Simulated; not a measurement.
# NaSrHfNbO6: ions taken out

The task, for NaSrHfNbO6: see what removing or replacing Na costs.

Method: DFT PBE+D3(BJ), scalar-relativistic, plane waves, PAW.

3 further runs of the same task are left out: 3 set aside as unsound or not needed.

## (1) The system as given

It takes space group F-43m (No. 216, cubic). Conventional cell: a = 8.094 Å, b = 8.094 Å, c = 8.094 Å, α = 90.00°, β = 90.00°, γ = 90.00°. Na (site symmetry -43m) is surrounded by 12 O at 2.86 Å. Sr (site symmetry -43m) is surrounded by 12 O at 2.86 Å. Hf (site symmetry -43m) has 6 O at 2.07 Å as nearest neighbours. Around Nb (site symmetry -43m) lie 6 O at 1.98 Å. O (site symmetry 2mm) has 1 Nb at 1.98 Å and 1 Hf at 2.07 Å and 2 Na at 2.86 Å and 2 Sr at 2.86 Å as nearest neighbours.

Coordinates:

```xyz
10
Lattice="0.0000 4.0470 4.0470 4.0470 0.0000 4.0470 4.0470 4.0470 0.0000" Properties=species:S:1:pos:R:3 pbc="T T T"
Na    6.0706    6.0706    6.0706
Sr    2.0235    2.0235    2.0235
Hf    0.0000    0.0000    0.0000
Nb    4.0470    4.0470    4.0470
O     2.0652    4.0470    4.0470
O     6.0289    4.0470    4.0470
O     4.0470    4.0470    6.0289
O     4.0470    4.0470    2.0652
O     4.0470    2.0652    4.0470
O     4.0470    6.0289    4.0470
```

It goes back to an entry of the Materials Project, which need not be the stable form.

It is the result of an earlier relaxation at this level (volume 13.26 Å³/atom; gap on the mesh: 2.57 eV).

Reference energy of this cell: -28725.2748 eV (10 atoms, 6×6×6 mesh, zero smearing).

## (2) Next: Na replaced by K

All Na sites take K; the start cell is scaled by the change of radius.

The cell holds 1 K, 1 Sr, 1 Hf, 1 Nb, 6 O: a = 5.819 Å, b = 5.819 Å, c = 5.819 Å, α = 60.00°, β = 60.00°, γ = 60.00°.

## (3) A first look at the start

The input, input.yaml:

```yaml
crystal:
  lattice:
    - [0.0, 4.1146923983, 4.1146923983]
    - [4.1146923983, 0.0, 4.1146923983]
    - [4.1146923983, 4.1146923983, 0.0]
  atoms:
    - { symbol: K, position: [0.75, 0.75, 0.75] }
    - { symbol: Sr, position: [0.25, 0.25, 0.25] }
    - { symbol: Hf, position: [0.0, 0.0, 0.0] }
    - { symbol: Nb, position: [0.5, 0.5, 0.5] }
    - { symbol: O, position: [0.7448551876, 0.2551448124, 0.2551448124] }
    - { symbol: O, position: [0.2551448124, 0.7448551876, 0.7448551876] }
    - { symbol: O, position: [0.7448551876, 0.7448551876, 0.2551448124] }
    - { symbol: O, position: [0.2551448124, 0.2551448124, 0.7448551876] }
    - { symbol: O, position: [0.2551448124, 0.7448551876, 0.2551448124] }
    - { symbol: O, position: [0.7448551876, 0.2551448124, 0.7448551876] }
basis:
  ecutwfc: 420
kpoints:
  mp_grid: { grid: [4, 4, 4] }
hamiltonian:
  xc: pbe
  dispersion: d3bj
scf:
  occupations: { method: gaussian, width: 0.1 }
output:
  forces: true
  stress: true
  eigenvalues: true
```

On the command line:

```sh
$ dft run input.yaml --threads 2 --pin off --max-ram 5120MiB --backend cpu --events-out ev --progress --plain --runs-dir out
```

The log of the run (excerpt; [...] marks lines left out):

```text
Warning: RAYON_NUM_THREADS=2 ignored (pool sized by the plan → 2); use --threads N
[...]
Pseudopotentials: kind: paw
Pseudopotential: K, paw, valence charge 9, recommended cutoff 420 eV (normal), K.paw
Pseudopotential: Sr, paw, valence charge 10, recommended cutoff 420 eV (normal), Sr.paw
Pseudopotential: Hf, paw, valence charge 26, recommended cutoff 420 eV (normal), Hf.paw
Pseudopotential: Nb, paw, valence charge 13, recommended cutoff 420 eV (normal), Nb.paw
Pseudopotential: O, paw, valence charge 6, recommended cutoff 420 eV (normal), O.paw
Functional definition: PBE
[...]
Crystal: 10 atoms, lattice volume = 139.329 Å³
Basis set: ecut = 420 eV, 2733 PW (Γ), exchange–correlation on 80×80×80 points (8 copies of the dense FFT grid, shifted against one another)
Bands: 57, of which v1, the nominal top of the filled ones, is band 47 counted from 1 (46 counted from 0)
Symmetry: 24 space group operations
Space group: F-43m (ITA 216), of the structure as read, at distance tolerance 5.2e-5 Å
k-points: 8 of 64 (time reversal used)
[...]
SCF iter   1: F=—  HF=-28776.897708 eV  |F-HF|=—  |Δ(HF+E_count)|=         —  Δρ=9.05e-4  dr2=4.64e-4  ethr=1.77e-3  ⟨swp⟩=7.8  Hψ=1832  notcnv=0  defer=3
[...]
SCF iter   8: F=-28776.906504 eV  HF=-28776.906504 eV  |F-HF|=1.03e-8  |Δ(HF+E_count)|=   2.88e-7  Δρ=5.81e-6  dr2=4.19e-8  ethr=1.06e-10  ⟨swp⟩=8.4  Hψ=2167  notcnv=0
[...]
SCF converged after 8 iterations
Free energy (F): -28776.906504 eV
[...]
E sigma→0 (E₀):  -28776.906504 eV
Fermi energy:    10.429951 eV
[...]
--- Forces (eV/Å), atoms counted from 1 ---
  atom   1  K     -0.00000000     0.00000000    -0.00000000
  atom   2  Sr     0.00000000    -0.00000000     0.00000000
  atom   3  Hf    -0.00000000     0.00000000    -0.00000000
  atom   4  Nb     0.00000000    -0.00000000     0.00000000
  atom   5  O      0.14021429     0.00000000    -0.00000000
  atom   6  O     -0.14021429    -0.00000000    -0.00000000
  atom   7  O      0.00000000    -0.00000000    -0.14021429
  atom   8  O     -0.00000000     0.00000000     0.14021429
[...]
--- Stress (GPa, compression-positive) ---
       -5.456824       0.000000      -0.000000
        0.000000      -5.456824       0.000000
       -0.000000       0.000000      -5.456824
  P = ⅓ Tr σ = -5.4568 GPa (-54.568 kbar)
--- Band table (eV; the first three rows and the last of 8) ---
[...]
```

Run time: 2.1 s. Hardware: 2 threads of INTEL XEON PLATINUM 8581C at 2.10GHz (Emerald Rapids), shared host; peak memory 0.5 GiB.

Read-out: pressure -5.5 GPa, largest force 0.14 eV/Å, gap on this mesh 2.43 eV. 

## (4) Rough relaxation on the coarse mesh

Edit input.yaml of step 3 so:

```diff
@@ -29 +29,6 @@
   eigenvalues: true
+relax:
+  adjacent_minimum: "off"
+  f_tol: 0.0325
+  max_steps: 70
+  cell: { stress_tol: 0.24 }
```

On the command line:

```sh
$ dft run input.yaml --threads 2 --pin off --max-ram 5120MiB --backend cpu --events-out ev --progress --plain --runs-dir out
```

The log of the run (excerpt; [...] marks lines left out):

```text
Warning: RAYON_NUM_THREADS=2 ignored (pool sized by the plan → 2); use --threads N
[...]
[... 7 set-up lines as earlier in the session ...]
[...]
Crystal: 10 atoms, lattice volume = 139.329 Å³
Basis set: ecut = 420 eV, 2733 PW (Γ), exchange–correlation on 80×80×80 points (8 copies of the dense FFT grid, shifted against one another)
Bands: 57, of which v1, the nominal top of the filled ones, is band 47 counted from 1 (46 counted from 0)
[...]
relax step   1: F+E_penalty+E_count = -28776.90650436 eV  Δ(F+E_penalty+E_count) = +0.000e0 eV  max|allowed force component| = 1.402e-1 eV/Å  Δτ_max = 0.0000 Å  P = -5.457 GPa  Ω = 139.329 Å³  (8 SCF iters, dr2 threshold 1.00e-7 eV, accepted)
[...]
relax step   3: F+E_penalty+E_count = -28777.00047023 eV  Δ(F+E_penalty+E_count) = -4.749e-3 eV  max|allowed force component| = 5.465e-3 eV/Å  Δτ_max = 0.0018 Å  P = -0.103 GPa  Ω = 134.915 Å³  energy of the carried Pulay correction = +1.475e-2 eV  (6 SCF iters, dr2 threshold 1.00e-6 eV, accepted)
[...]
relax step   4: F+E_penalty+E_count = -28776.98860576 eV  Δ(F+E_penalty+E_count) = +1.186e-2 eV  max|allowed force component| = 4.477e-3 eV/Å  Δτ_max = 0.0000 Å  P = -0.278 GPa  Ω = 134.915 Å³  stress off target by 2.78e-1 GPa  SCF on the basis re-selected at this cell (its energy is not [...]
SCF iter   1: F=—  HF=-28776.989496 eV  |F-HF|=—  |Δ(HF+E_count)|=         —  Δρ=2.16e-4  dr2=8.83e-5  ethr=1.19e-7  ⟨swp⟩=2.2  Hψ=2049  notcnv=0
```

## (5) The output, continued: Na replaced by K, relaxed

Output, continued (excerpt; [...] marks lines left out):

```text
[...]
SCF iter   2: F=—  HF=-28776.989485 eV  |F-HF|=—  |Δ(HF+E_count)|=   1.06e-5  Δρ=8.64e-5  dr2=1.19e-5  ethr=9.40e-8  ⟨swp⟩=2.0  Hψ=599  notcnv=0
[...]
relax step   5: F+E_penalty+E_count = -28776.98948156 eV  Δ(F+E_penalty+E_count) = -8.758e-4 eV  max|allowed force component| = 6.641e-4 eV/Å  Δτ_max = 0.0000 Å  P = -0.008 GPa  Ω = 134.708 Å³  energy of the carried Pulay correction = +6.904e-4 eV  (4 SCF iters, dr2 threshold 1.94e-7 eV, accepted)
[...]
relax step   6: F+E_penalty+E_count = -28776.98896866 eV  Δ(F+E_penalty+E_count) = +5.129e-4 eV  max|allowed force component| = 6.953e-4 eV/Å  Δτ_max = 0.0000 Å  P = -0.012 GPa  Ω = 134.708 Å³  stress off target by 1.23e-2 GPa  SCF on the basis re-selected at this cell (its energy is not [...]
SCF converged after 5 iterations
Free energy (F): -28776.988969 eV
[...]
E sigma→0 (E₀):  -28776.988969 eV
Fermi energy:    10.936574 eV
[...]
  cell:  # Å, volume = 134.7076 Å³
    - [9.935975464146399e-34, 4.06868439601454, 4.06868439601454]
    - [4.06868439601454, 3.8470058848361704e-33, 4.06868439601454]
    - [4.06868439601454, 4.06868439601454, 4.178205066974384e-33]
  atoms:
    - { symbol: K, position: [0.75, 0.75, 0.75] }
    - { symbol: Sr, position: [0.25, 0.25, 0.25] }
    - { symbol: Hf, position: [-6.587382892421303e-21, 3.952429735452647e-21, -1.317476578484356e-21] }
    - { symbol: Nb, position: [0.5, 0.5, 0.5] }
    - { symbol: O, position: [0.7446960192097586, 0.2553039807902414, 0.2553039807902414] }
    - { symbol: O, position: [0.2553039807902413, 0.7446960192097587, 0.7446960192097587] }
    - { symbol: O, position: [0.7446960192097587, 0.7446960192097587, 0.2553039807902413] }
    - { symbol: O, position: [0.2553039807902414, 0.2553039807902414, 0.7446960192097586] }
    - { symbol: O, position: [0.2553039807902414, 0.7446960192097586, 0.2553039807902414] }
    - { symbol: O, position: [0.7446960192097587, 0.2553039807902413, 0.7446960192097587] }
```

It took 13 s on 2 threads of INTEL XEON PLATINUM 8581C at 2.10GHz (Emerald Rapids), shared host; peak memory 0.53 GiB.

Step by step:

```csv
step,energy from step 1 (eV/cell),largest force component (eV/Å),pressure (GPa),volume (Å³)
1,0.0000,0.1402,-5.46,139.33
2,-0.0892,0.0542,2.08,133.27
3,-0.0940,0.0055,-0.10,134.92
4,-0.0821,0.0045,-0.28,134.92
5,-0.0830,0.0007,-0.01,134.71
6,-0.0825,0.0007,-0.01,134.71
```

Step 1 is the start. Steps 4, 6 repeat the geometry before on a plane-wave basis chosen anew for that cell, so the energy can jump there without any move; the table keeps such jumps.

| input's cell | before | after | change |
| --- | --- | --- | --- |
| a (Å) | 5.819 | 5.754 | -1.1 % |
| b (Å) | 5.819 | 5.754 | -1.1 % |
| c (Å) | 5.819 | 5.754 | -1.1 % |
| volume (Å³/atom) | 13.93 | 13.47 | -3.3 % |

## (6) Full relaxation

The input, input.yaml:

```yaml
crystal:
  lattice:
    - [0.0, 4.068684396, 4.068684396]
    - [4.068684396, 0.0, 4.068684396]
    - [4.068684396, 4.068684396, 0.0]
  atoms:
    - { symbol: K, position: [0.75, 0.75, 0.75] }
    - { symbol: Sr, position: [0.25, 0.25, 0.25] }
    - { symbol: Hf, position: [0.0, 0.0, 0.0] }
    - { symbol: Nb, position: [0.5, 0.5, 0.5] }
    - { symbol: O, position: [0.7446960192, 0.2553039808, 0.2553039808] }
    - { symbol: O, position: [0.2553039808, 0.7446960192, 0.7446960192] }
    - { symbol: O, position: [0.7446960192, 0.7446960192, 0.2553039808] }
    - { symbol: O, position: [0.2553039808, 0.2553039808, 0.7446960192] }
    - { symbol: O, position: [0.2553039808, 0.7446960192, 0.2553039808] }
    - { symbol: O, position: [0.7446960192, 0.2553039808, 0.7446960192] }
basis:
  ecutwfc: 420
kpoints:
  mp_grid: { grid: [4, 4, 4] }
hamiltonian:
  xc: pbe
  dispersion: d3bj
scf:
  occupations: { method: gaussian, width: 0.02 }
output:
  forces: true
  stress: true
  eigenvalues: true
relax:
  adjacent_minimum: "off"
  f_tol: 0.025
  max_steps: 70
  cell: { stress_tol: 0.12 }
```

On the command line:

```sh
$ dft run input.yaml --threads 2 --pin off --max-ram 5120MiB --backend cpu --events-out ev --progress --plain --runs-dir out
```

The log of the run (excerpt; [...] marks lines left out):

```text
Warning: RAYON_NUM_THREADS=2 ignored (pool sized by the plan → 2); use --threads N
[...]
[... 7 set-up lines as earlier in the session ...]
[...]
Crystal: 10 atoms, lattice volume = 134.708 Å³
Basis set: ecut = 420 eV, 2685 PW (Γ), exchange–correlation on 80×80×80 points (8 copies of the dense FFT grid, shifted against one another)
Bands: 57, of which v1, the nominal top of the filled ones, is band 47 counted from 1 (46 counted from 0)
[...]
--- Relaxed structure (1 steps of the walk, 1 accepted, 1 SCFs on fresh bases) ---
  F+E_penalty+E_count = -28776.98896866 eV   max|allowed force component| = 6.977e-4 eV/Å   (the final SCF, on the basis selected at the relaxed cell)
  cell:  # Å, volume = 134.7076 Å³
    - [0.0, 4.068684396, 4.068684396]
    - [4.068684396, 0.0, 4.068684396]
    - [4.068684396, 4.068684396, 0.0]
  atoms:
    - { symbol: K, position: [0.75, 0.75, 0.75] }
    - { symbol: Sr, position: [0.25, 0.25, 0.25] }
    - { symbol: Hf, position: [0.0, 0.0, 0.0] }
    - { symbol: Nb, position: [0.5, 0.5, 0.5] }
    - { symbol: O, position: [0.7446960192000001, 0.2553039808, 0.25530398079999994] }
    - { symbol: O, position: [0.25530398080000005, 0.7446960192, 0.7446960192000001] }
    - { symbol: O, position: [0.7446960192, 0.7446960192, 0.25530398080000005] }
    - { symbol: O, position: [0.2553039808, 0.2553039808, 0.7446960192000001] }
    - { symbol: O, position: [0.2553039808, 0.7446960192000001, 0.25530398079999994] }
    - { symbol: O, position: [0.7446960192, 0.25530398080000005, 0.7446960192000001] }
```

It took 4.4 s on 2 threads of INTEL XEON PLATINUM 8581C at 2.10GHz (Emerald Rapids), shared host; peak memory 0.53 GiB.

Relaxation path:

```csv
step,energy from step 1 (eV/cell),largest force component (eV/Å),pressure (GPa),volume (Å³)
1,0.0000,0.0007,-0.01,134.71
2,0.0000,0.0007,-0.01,134.71
```

Step 1 is the start. Step 2 repeats the geometry before on a plane-wave basis chosen anew for that cell, so the energy can jump there without any move; the table keeps such jumps.

| input's cell | before | after | change |
| --- | --- | --- | --- |
| a (Å) | 5.754 | 5.754 | -0.0 % |
| b (Å) | 5.754 | 5.754 | -0.0 % |
| c (Å) | 5.754 | 5.754 | -0.0 % |
| volume (Å³/atom) | 13.47 | 13.47 | -0.0 % |

(Continued in part 2 of 2.)
